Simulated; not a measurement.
## TcB: convergence with k mesh

Input of the first run (k mesh 3 × 3 × 3); the others differ in this setting and in those tied to it:

input.yaml

```yaml
crystal:
  lattice:
    - [2.8803887095, 0.0, 0.0]
    - [-1.4401943547, 2.4944897952, 0.0]
    - [0.0, 0.0, 2.945552]
  atoms:
    - { symbol: Tc, position: [-0.004215, 0.010553, -0.003788] }
    - { symbol: B, position: [0.341851, 0.669249, 0.50864] }
hamiltonian:
  xc: r2scan
  pseudopotentials: { kind: nc, accuracy: stringent }
kpoints:
  mp_grid: { grid: [3, 3, 3] }
scf:
  occupations: { method: fermi_dirac, width: 0.1 }
output:
  forces: true
  stress: true
  eigenvalues: true
```

Potentials or basis: PseudoDojo stringent (PBE files).

Run with:

```console
$ dft run input.yaml --threads 2 --pin off --max-ram 5632MiB --backend cpu --events-out ev --progress --plain --runs-dir out
```

The cell isn't the ideal one: atoms moved at random, drawn with an rms of 0.05 Å.

The cell comes from a database or a generator and needn't be the stable form of this composition.

Hardware: 2 threads of Arm Neoverse V1, on a shared host.

| k mesh | energy less the tightest run, at zero smearing (meV/atom) | pressure (GPa) | largest force (eV/Å) | SCF cycles | CPU time (s) | peak memory (GiB) |
| --- | --- | --- | --- | --- | --- | --- |
| 3 × 3 × 3 | 108.31 | -0.52 | 0.612 | 7 | 6.7 | 0.36 |
| 4 × 4 × 4 | 15.40 | -4.09 | 0.552 | 7 | 11 | 0.39 |
| 5 × 5 × 4 | 23.09 | -3.86 | 0.552 | 7 | 15 | 0.41 |
| 6 × 6 × 5 | -17.97 | -4.84 | 0.616 | 7 | 24 | 0.45 |
| 8 × 8 × 7 | -2.19 | -4.43 | 0.645 | 7 | 54 | 0.56 |
| 9 × 9 × 8 | -2.97 | -4.73 | 0.635 | 7 | 76 | 0.64 |
| 12 × 12 × 10 | 0.42 | -4.59 | 0.624 | 7 | 160 | 0.96 |
| 14 × 14 × 12 | -1.27 | -4.64 | 0.627 | 7 | 260 | 1.3 |
| 17 × 17 × 15 | 0.00 | -4.58 | 0.626 | 7 | 470 | 2.1 |

Against the tightest run, the pressure stays within 0.1 GPa from 12 × 12 × 10 on; the largest force stays within 0.005 eV/Å from 12 × 12 × 10 on. Not settled before the last step: the energy (to 1 meV/atom). Meshes of other sizes hit other points, so gaps and Fermi surfaces needn't settle smoothly. The tightest run that finished is the yardstick and may itself not be fully converged.

Caveat, for the tightest run too: the meta-GGA runs on potentials made for a GGA; the potentials were made for another functional, which shifts forces and pressure.
